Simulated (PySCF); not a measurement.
# CH3FO2Si: electronic structure in real space, part 2 of 3

For CH3FO2Si, the scripts below pull one bond apart with RHF, UHF and CASSCF, compute its lowest excited states and localise its valence orbitals.

PySCF 2.14.0; Gaussian basis, gas phase. The steps go on from the part before.

## (4) Excited states (BHandHLYP/def2-svpd)

input.py reads:

```python
import numpy as np
from pyscf import gto, scf, dft, tdscf
from pyscf.scf import atom_ks, atom_hf
from scipy.linalg import block_diag

def solve(mol, dm0=None, hcore=None):
    mf = (dft.UKS if mol.spin else dft.RKS)(mol, xc='bhandhlyp')
    mf.grids.level = 3
    mf = mf.density_fit(auxbasis='def2-universal-jkfit')
    mf.conv_tol, mf.max_cycle = 1e-8, 80
    if hcore is not None:
        mf.get_hcore = lambda *args: hcore
    mf.kernel(dm0)
    if not mf.converged:
        mf = mf.newton().run(mf.mo_coeff, mf.mo_occ, max_cycle=30)
    assert mf.converged, 'SCF not converged'
    return mf

mol = gto.M(atom='''
O     -2.19113    -0.54642     0.00003
C     -1.63574     0.50866    -0.00006
O     -0.33444     0.68335    -0.00003
Si     0.82184    -0.50095    -0.00011
F      2.11960     0.42843     0.00022
H     -2.15881     1.48036     0.00022
H      0.79880    -1.23450    -1.24699
H      0.79686    -1.23584     1.24682
''', basis='def2-svpd', charge=0, spin=0, verbose=4)
mf = solve(mol)
td = mf.TDDFT()
td.nstates, td.singlet, td.conv_tol = 5, True, 1e-5
td.kernel()
td.analyze()
x, y = np.array([p[0] for p in td.xy]), np.array([p[1] + 0 * p[0] for p in td.xy])
f, mu = td.oscillator_strength(), td.transition_dipole()
nto = [td.get_nto(state=i + 1, verbose=4) for i in range(len(td.e))]
# spherically averaged free atoms, for the promolecule
atm = atom_ks.get_atm_nrks(mol, xc='bhandhlyp')
pro = block_diag(*[(atm[a[0]][2] * atm[a[0]][3]) @ atm[a[0]][2].T for a in mol._atom])
np.savez('result.npz', e=td.e, f=f, ok=td.converged, w=[n[0] for n in nto], nto=[n[1] for n in nto], x=x, y=y, c=mf.mo_coeff, occ=mf.mo_occ, eps=mf.mo_energy, pro=pro, mu=mu)
```

Command:

```bash
$ OMP_NUM_THREADS=1 python input.py
```

Log:

```text
[ENV] PYSCF_TMPDIR <dir>
[ENV] PYSCF_MAX_MEMORY 1375
[INPUT] verbose = 4
[INPUT] num. atoms = 8
[INPUT] num. electrons = 48
[INPUT] charge = 0
[INPUT] spin (= nelec alpha-beta = 2S) = 0
[INPUT] symmetry False subgroup None
[INPUT] Mole.unit = angstrom
[INPUT] Symbol           X                Y                Z      unit          X                Y                Z       unit  Magmom
[INPUT]  1 O     -2.191130000000  -0.546420000000   0.000030000000 AA   -4.140635603318  -1.032584148985   0.000056691784 Bohr   0.0
[INPUT]  2 C     -1.635740000000   0.508660000000  -0.000060000000 AA   -3.091100610996   0.961228090521  -0.000113383567 Bohr   0.0
[INPUT]  3 O     -0.334440000000   0.683350000000  -0.000030000000 AA   -0.632000005100   1.291344347222  -0.000056691784 Bohr   0.0
[INPUT]  4 Si     0.821840000000  -0.500950000000  -0.000110000000 AA    1.553052518213  -0.946658302101  -0.000207869874 Bohr   0.0
[INPUT]  5 F      2.119600000000   0.428430000000   0.000220000000 AA    4.005463493628   0.809615363547   0.000415739747 Bohr   0.0
[INPUT]  6 H     -2.158810000000   1.480360000000   0.000220000000 AA   -4.079559654972   2.797474965761   0.000415739747 Bohr   0.0
[INPUT]  7 H      0.798800000000  -1.234500000000  -1.246990000000 AA    1.509513228303  -2.332866900776  -2.356469580071 Bohr   0.0
[INPUT]  8 H      0.796860000000  -1.235840000000   1.246820000000 AA    1.505847159621  -2.335399133782   2.356148326630 Bohr   0.0

nuclear repulsion = 234.149207870725
number of shells = 57
number of NR pGTOs = 201
number of NR cGTOs = 137
basis = def2-svpd
ecp = {}

******** <class 'pyscf.df.df_jk.DFRKS'> ********
method = DFRKS
initial guess = minao
damping factor = 0
level_shift factor = 0
DIIS = <class 'pyscf.scf.diis.CDIIS'>
diis_start_cycle = 1
diis_space = 8
diis_damp = 0
SCF conv_tol = 1e-08
SCF conv_tol_grad = None
SCF max_cycles = 80
direct_scf = False
XC library pyscf.dft.libxc version 7.0.0
    S. Lehtola, C. Steigemann, M. J.T. Oliveira, and M. A.L. Marques.,  SoftwareX 7, 1–5 (2018)
XC functionals = bhandhlyp
    A. D. Becke.,  J. Chem. Phys. 98, 1372 (1993)
    Defined through Gaussian implementation.
radial grids:
    Treutler-Ahlrichs [JCP 102, 346 (1995); DOI:10.1063/1.469408] (M4) radial grids

becke partition: Becke, JCP 88, 2547 (1988); DOI:10.1063/1.454033
pruning grids: <function nwchem_prune at 0xfe5861f0b600>
grids dens level: 3
symmetrized grids: False
atomic radii adjust function: <function treutler_atomic_radii_adjust at 0xfe5861f40540>
small_rho_cutoff = 0
Set gradient conv threshold to 0.0001
Initial guess from minao.
tot grids = 105152
******** <class 'pyscf.df.df.DF'> ********
auxbasis = def2-universal-jkfit
init E= -579.977739322835
  HOMO = -0.383664130040882  LUMO = -0.0446928354536116  gap/eV = 9.22388
cycle= 1 E= -579.194841907  delta_E= 0.783  |g|= 0.945  |ddm|= 3.47
  HOMO = -0.27249657610414  LUMO = 0.0170051935509939  gap/eV = 7.87774
cycle= 2 E= -579.102008642546  delta_E= 0.0928  |g|= 1.22  |ddm|= 2.06
  HOMO = -0.397576795869957  LUMO = 0.0153558386422272  gap/eV = 11.23647
cycle= 3 E= -579.36280219797  delta_E= -0.261  |g|= 0.139  |ddm|= 1.21
  HOMO = -0.381739473727226  LUMO = 0.0215967713110694  gap/eV = 10.97534
cycle= 4 E= -579.365924638101  delta_E= -0.00312  |g|= 0.0601  |ddm|= 0.143
  HOMO = -0.385358015472825  LUMO = 0.0245379853095348  gap/eV = 11.15384
cycle= 5 E= -579.366589070951  delta_E= -0.000664  |g|= 0.00657  |ddm|= 0.0611
  HOMO = -0.386453906550999  LUMO = 0.0243017900728287  gap/eV = 11.17723
cycle= 6 E= -579.366602145833  delta_E= -1.31e-05  |g|= 0.00171  |ddm|= 0.0136
  HOMO = -0.386678089167111  LUMO = 0.024327410285886  gap/eV = 11.18403
cycle= 7 E= -579.36660343359  delta_E= -1.29e-06  |g|= 0.000451  |ddm|= 0.00456
  HOMO = -0.386796413988713  LUMO = 0.0242959774529535  gap/eV = 11.18639
cycle= 8 E= -579.366603513679  delta_E= -8.01e-08  |g|= 0.000212  |ddm|= 0.00115
  HOMO = -0.386789850412464  LUMO = 0.0243088153645749  gap/eV = 11.18656
cycle= 9 E= -579.36660352204  delta_E= -8.36e-09  |g|= 6.06e-05  |ddm|= 0.000204
  HOMO = -0.386802571686226  LUMO = 0.0243123117612504  gap/eV = 11.18701
Extra cycle  E= -579.366603522095  delta_E= -5.49e-11  |g|= 6.72e-05  |ddm|= 0.000126
converged SCF energy = -579.366603522095

******** <class 'pyscf.tdscf.rks.TDDFT'> for <class 'pyscf.df.df_jk.DFRKS'> ********
nstates = 5 singlet
deg_eia_thresh = 1.000e-03
wfnsym = None
conv_tol = 1e-05
eigh lindep = 1e-12
eigh level_shift = 0
eigh max_cycle = 100

Excitation energies (eV)
[6.06211951 8.54910993 8.84704073 8.91942601 9.09416364]

** Singlet excitation energies and oscillator strengths **
Excited State   1:      6.06212 eV    204.52 nm  f=0.0013
      24 -> 25        0.69352
Excited State   2:      8.54911 eV    145.03 nm  f=0.0346
      22 -> 25        0.18176
      23 -> 25       -0.45964
      24 -> 26        0.34462
      24 -> 27       -0.27831
      24 -> 28       -0.17217
Excited State   3:      8.84704 eV    140.14 nm  f=0.0013
      21 -> 25        0.29956
      22 -> 26       -0.18071
      23 -> 26       -0.52727
      23 -> 27        0.24336
Excited State   4:      8.91943 eV    139.00 nm  f=0.0019
      20 -> 25        0.14413
      21 -> 25        0.59242
      23 -> 26        0.28651
Excited State   5:      9.09416 eV    136.33 nm  f=0.0551
      23 -> 25        0.23570
      24 -> 26        0.54379
      24 -> 27        0.32050
      24 -> 28       -0.10181
      24 -> 29        0.10828

** Transition electric dipole moments (AU) **
state          X           Y           Z        Dip. S.      Osc.
  1        -0.0001      0.0000      0.0929      0.0086      0.0013
  2         0.3409      0.2214     -0.0001      0.1652      0.0346
  3         0.0008     -0.0000      0.0779      0.0061      0.0013
  4         0.0009     -0.0004     -0.0942      0.0089      0.0019
  5        -0.4507      0.2099     -0.0005      0.2472      0.0551

** Transition velocity dipole moments (imaginary part, AU) **
state          X           Y           Z        Dip. S.      Osc.
  1        -0.0000      0.0000      0.0238      0.0006      0.0017
  2         0.1043      0.0698     -0.0000      0.0157      0.0334
  3         0.0002     -0.0000      0.0241      0.0006      0.0012
  4         0.0003     -0.0001     -0.0347      0.0012      0.0025
  5        -0.1482      0.0691     -0.0002      0.0267      0.0533

** Transition magnetic dipole moments (imaginary part, AU) **
state          X           Y           Z
  1        -0.5786     -0.8581     -0.0001
  2         0.0001      0.0013      1.3882
  3         0.5300     -0.9600     -0.0001
  4         0.7239      0.4055     -0.0015
  5        -0.0011     -0.0007      0.6202
State 1: 6.06212 eV  NTO largest component 0.9987712002923588
    occ-NTO: 0.996847 (MO #24)
    vir-NTO: 0.983178 (MO #25)
State 2: 8.54911 eV  NTO largest component 0.4973000802996626
    occ-NTO: 0.982838 (MO #24)
    vir-NTO: 0.689773 (MO #26) + -0.555786 (MO #27) + -0.340632 (MO #28)
State 3: 8.84704 eV  NTO largest component 0.7919946110478356
    occ-NTO: 0.308540 (MO #22) + 0.951024 (MO #23)
    vir-NTO: 0.885298 (MO #26) + -0.398857 (MO #27)
...
cycle= 3 E= 159.446485585948  delta_E= -0.000345  |g|=    0  |ddm|= 0.0305
cycle= 4 E= 159.446481100619  delta_E= -4.49e-06  |g|=    0  |ddm|= 0.00782
cycle= 5 E= 159.446474622552  delta_E= -6.48e-06  |g|=    0  |ddm|= 0.00405
cycle= 6 E= 159.446474561812  delta_E= -6.07e-08  |g|=    0  |ddm|= 0.000926
cycle= 7 E= 159.446474472836  delta_E= -8.9e-08  |g|=    0  |ddm|= 0.000472
cycle= 8 E= 159.446474472052  delta_E= -7.84e-10  |g|=    0  |ddm|= 0.000106
Extra cycle  E= 159.446474471582  delta_E= -4.7e-10  |g|=    0  |ddm|= 8.31e-05
Atomic HF for atom  O  converged. SCF energy = 159.446474471582

******** <class 'pyscf.scf.atom_ks.AtomSphAverageRKS'> ********
method = AtomSphAverageRKS
initial guess = vsap
damping factor = 0
level_shift factor = 0
diis_start_cycle = 1
diis_space = 12
SCF conv_tol = 1e-09
SCF conv_tol_grad = None
SCF max_cycles = 50
direct_scf = True
direct_scf_tol = 1e-13
XC library pyscf.dft.libxc version 7.0.0
    S. Lehtola, C. Steigemann, M. J.T. Oliveira, and M. A.L. Marques.,  SoftwareX 7, 1–5 (2018)
XC functionals = bhandhlyp
    A. D. Becke.,  J. Chem. Phys. 98, 1372 (1993)
    Defined through Gaussian implementation.
radial grids:
    Treutler-Ahlrichs [JCP 102, 346 (1995); DOI:10.1063/1.469408] (M4) radial grids

becke partition: Becke, JCP 88, 2547 (1988); DOI:10.1063/1.454033
pruning grids: <function nwchem_prune at 0xfe5861f0b600>
grids dens level: 3
symmetrized grids: False
atomic radii adjust function: <function treutler_atomic_radii_adjust at 0xfe5861f40540>
User specified grid scheme (100, 434)
small_rho_cutoff = 0
Set gradient conv threshold to 3.16228e-05
tot grids = 24752
init E= 196.570182055948
cycle= 1 E= 196.551719548576  delta_E= -0.0185  |g|=    0  |ddm|= 0.455
cycle= 2 E= 196.54885058656  delta_E= -0.00287  |g|=    0  |ddm|= 0.188
cycle= 3 E= 196.54821511684  delta_E= -0.000635  |g|=    0  |ddm|= 0.0883
cycle= 4 E= 196.548069942605  delta_E= -0.000145  |g|=    0  |ddm|= 0.0424
cycle= 5 E= 196.548036286355  delta_E= -3.37e-05  |g|=    0  |ddm|= 0.0204
cycle= 6 E= 196.548028510752  delta_E= -7.78e-06  |g|=    0  |ddm|= 0.00981
cycle= 7 E= 196.548026710501  delta_E= -1.8e-06  |g|=    0  |ddm|= 0.00472
cycle= 8 E= 196.5480262941  delta_E= -4.16e-07  |g|=    0  |ddm|= 0.00227
cycle= 9 E= 196.54802619774  delta_E= -9.64e-08  |g|=    0  |ddm|= 0.00109
cycle= 10 E= 196.548026175446  delta_E= -2.23e-08  |g|=    0  |ddm|= 0.000525
cycle= 11 E= 196.548026170288  delta_E= -5.16e-09  |g|=    0  |ddm|= 0.000253
cycle= 12 E= 196.54802616877  delta_E= -1.52e-09  |g|=    0  |ddm|= 6.97e-05
cycle= 13 E= 196.548026168738  delta_E= -3.21e-11  |g|=    0  |ddm|= 8.63e-06
Extra cycle  E= 196.548026168736  delta_E= -2.53e-12  |g|=    0  |ddm|= 5.55e-06
Atomic HF for atom  C  converged. SCF energy = 196.548026168736

******** <class 'pyscf.scf.atom_ks.AtomSphAverageRKS'> ********
method = AtomSphAverageRKS
initial guess = vsap
damping factor = 0
level_shift factor = 0
diis_start_cycle = 1
diis_space = 12
SCF conv_tol = 1e-09
SCF conv_tol_grad = None
SCF max_cycles = 50
direct_scf = True
direct_scf_tol = 1e-13
XC library pyscf.dft.libxc version 7.0.0
    S. Lehtola, C. Steigemann, M. J.T. Oliveira, and M. A.L. Marques.,  SoftwareX 7, 1–5 (2018)
XC functionals = bhandhlyp
    A. D. Becke.,  J. Chem. Phys. 98, 1372 (1993)
    Defined through Gaussian implementation.
radial grids:
    Treutler-Ahlrichs [JCP 102, 346 (1995); DOI:10.1063/1.469408] (M4) radial grids

becke partition: Becke, JCP 88, 2547 (1988); DOI:10.1063/1.454033
pruning grids: <function nwchem_prune at 0xfe5861f0b600>
grids dens level: 3
symmetrized grids: False
atomic radii adjust function: <function treutler_atomic_radii_adjust at 0xfe5861f40540>
User specified grid scheme (100, 434)
small_rho_cutoff = 0
Set gradient conv threshold to 3.16228e-05
tot grids = 24008
init E= -55.0053528685167
cycle= 1 E= -55.0085706741114  delta_E= -0.00322  |g|=    0  |ddm|= 0.353
cycle= 2 E= -55.0085914763344  delta_E= -2.08e-05  |g|=    0  |ddm|= 0.0588
cycle= 3 E= -55.0085918561303  delta_E= -3.8e-07  |g|=    0  |ddm|= 0.00574
cycle= 4 E= -55.0085918693188  delta_E= -1.32e-08  |g|=    0  |ddm|= 0.00126
cycle= 5 E= -55.0085918700643  delta_E= -7.46e-10  |g|=    0  |ddm|= 0.000139
Extra cycle  E= -55.0085918701216  delta_E= -5.73e-11  |g|=    0  |ddm|= 5.59e-05
Atomic HF for atom  Si  converged. SCF energy = -55.0085918701216

******** <class 'pyscf.scf.atom_ks.AtomSphAverageRKS'> ********
method = AtomSphAverageRKS
initial guess = vsap
damping factor = 0
level_shift factor = 0
diis_start_cycle = 1
diis_space = 12
SCF conv_tol = 1e-09
SCF conv_tol_grad = None
SCF max_cycles = 50
direct_scf = True
direct_scf_tol = 1e-13
XC library pyscf.dft.libxc version 7.0.0
    S. Lehtola, C. Steigemann, M. J.T. Oliveira, and M. A.L. Marques.,  SoftwareX 7, 1–5 (2018)
XC functionals = bhandhlyp
    A. D. Becke.,  J. Chem. Phys. 98, 1372 (1993)
    Defined through Gaussian implementation.
radial grids:
    Treutler-Ahlrichs [JCP 102, 346 (1995); DOI:10.1063/1.469408] (M4) radial grids

becke partition: Becke, JCP 88, 2547 (1988); DOI:10.1063/1.454033
pruning grids: <function nwchem_prune at 0xfe5861f0b600>
grids dens level: 3
symmetrized grids: False
atomic radii adjust function: <function treutler_atomic_radii_adjust at 0xfe5861f40540>
User specified grid scheme (100, 434)
small_rho_cutoff = 0
Set gradient conv threshold to 3.16228e-05
tot grids = 25232
init E= 134.711808287889
cycle= 1 E= 134.707978183708  delta_E= -0.00383  |g|=    0  |ddm|= 0.181
cycle= 2 E= 134.707159256695  delta_E= -0.000819  |g|=    0  |ddm|= 0.113
cycle= 3 E= 134.705478536521  delta_E= -0.00168  |g|=    0  |ddm|= 0.0574
cycle= 4 E= 134.705471144315  delta_E= -7.39e-06  |g|=    0  |ddm|= 0.0106
cycle= 5 E= 134.705456576375  delta_E= -1.46e-05  |g|=    0  |ddm|= 0.00537
cycle= 6 E= 134.70545651275  delta_E= -6.36e-08  |g|=    0  |ddm|= 0.000989
cycle= 7 E= 134.705456387427  delta_E= -1.25e-07  |g|=    0  |ddm|= 0.000497
cycle= 8 E= 134.705456386887  delta_E= -5.4e-10  |g|=    0  |ddm|= 9.13e-05
Extra cycle  E= 134.705456386527  delta_E= -3.6e-10  |g|=    0  |ddm|= 7.48e-05
Atomic HF for atom  F  converged. SCF energy = 134.705456386527

******** <class 'pyscf.scf.atom_ks.AtomSphAverageRKS'> ********
method = AtomSphAverageRKS
initial guess = vsap
damping factor = 0
level_shift factor = 0
diis_start_cycle = 1
diis_space = 12
SCF conv_tol = 1e-09
SCF conv_tol_grad = None
SCF max_cycles = 50
direct_scf = True
direct_scf_tol = 1e-13
XC library pyscf.dft.libxc version 7.0.0
    S. Lehtola, C. Steigemann, M. J.T. Oliveira, and M. A.L. Marques.,  SoftwareX 7, 1–5 (2018)
XC functionals = bhandhlyp
    A. D. Becke.,  J. Chem. Phys. 98, 1372 (1993)
    Defined through Gaussian implementation.
radial grids:
    Treutler-Ahlrichs [JCP 102, 346 (1995); DOI:10.1063/1.469408] (M4) radial grids

becke partition: Becke, JCP 88, 2547 (1988); DOI:10.1063/1.454033
pruning grids: <function nwchem_prune at 0xfe5861f0b600>
grids dens level: 3
symmetrized grids: False
atomic radii adjust function: <function treutler_atomic_radii_adjust at 0xfe5861f40540>
User specified grid scheme (100, 434)
small_rho_cutoff = 0
Set gradient conv threshold to 3.16228e-05
tot grids = 26240
init E= 233.741909753313
cycle= 1 E= 233.736553421409  delta_E= -0.00536  |g|=    0  |ddm|= 0.171
cycle= 2 E= 233.736549494164  delta_E= -3.93e-06  |g|=    0  |ddm|= 0.00457
cycle= 3 E= 233.736549489718  delta_E= -4.45e-09  |g|=    0  |ddm|= 0.000154
cycle= 4 E= 233.736549489715  delta_E= -3.84e-12  |g|=    0  |ddm|= 2.58e-06
Extra cycle  E= 233.736549489713  delta_E= -1.17e-12  |g|=    0  |ddm|= 2.49e-06
Atomic HF for atom  H  converged. SCF energy = 233.736549489713
```

Run time: 15 min. Hardware: 1 thread of Arm Neoverse V2, shared host; peak memory 0.83 GiB.

The free atoms at the end serve only for the promolecule density; their printed energies are not used.

## (5) Analysis of result.npz

Full linear response singlet states:

```csv
state,energy (eV),f,leading pair's weight
S1,6.06,0.001,1.00
S2,8.55,0.035,0.50
S3,8.85,0.001,0.79
S4,8.92,0.002,0.79
S5,9.09,0.055,0.87
```

Natural transition orbitals.

6.06 eV (205 nm), f = 0.001 (dark), n → π*; the leading pair carries 100 %; hole on O1 (71 %), C2 (12 %) and O3 (8 %), electron on C2 (47 %), O1 (31 %) and O3 (11 %); their centroids lie 0.6 Å apart. In canonical orbitals it is mainly HOMO → LUMO (96 %). The HOMO–LUMO gap is 11.19 eV.

Unrelaxed difference density.

0.76 e is displaced in all, of which about 0.4 e passes between atoms: O1 (0.40 e) lose electrons and C2 (0.35 e) gain them. The state: 6.06 eV (205 nm), f = 0.001 (dark), n → π*; the leading pair carries 100 %; hole on O1 (71 %), C2 (12 %) and O3 (8 %), electron on C2 (47 %), O1 (31 %) and O3 (11 %); their centroids lie 0.6 Å apart.

(Part 2 of 3 ends here.)
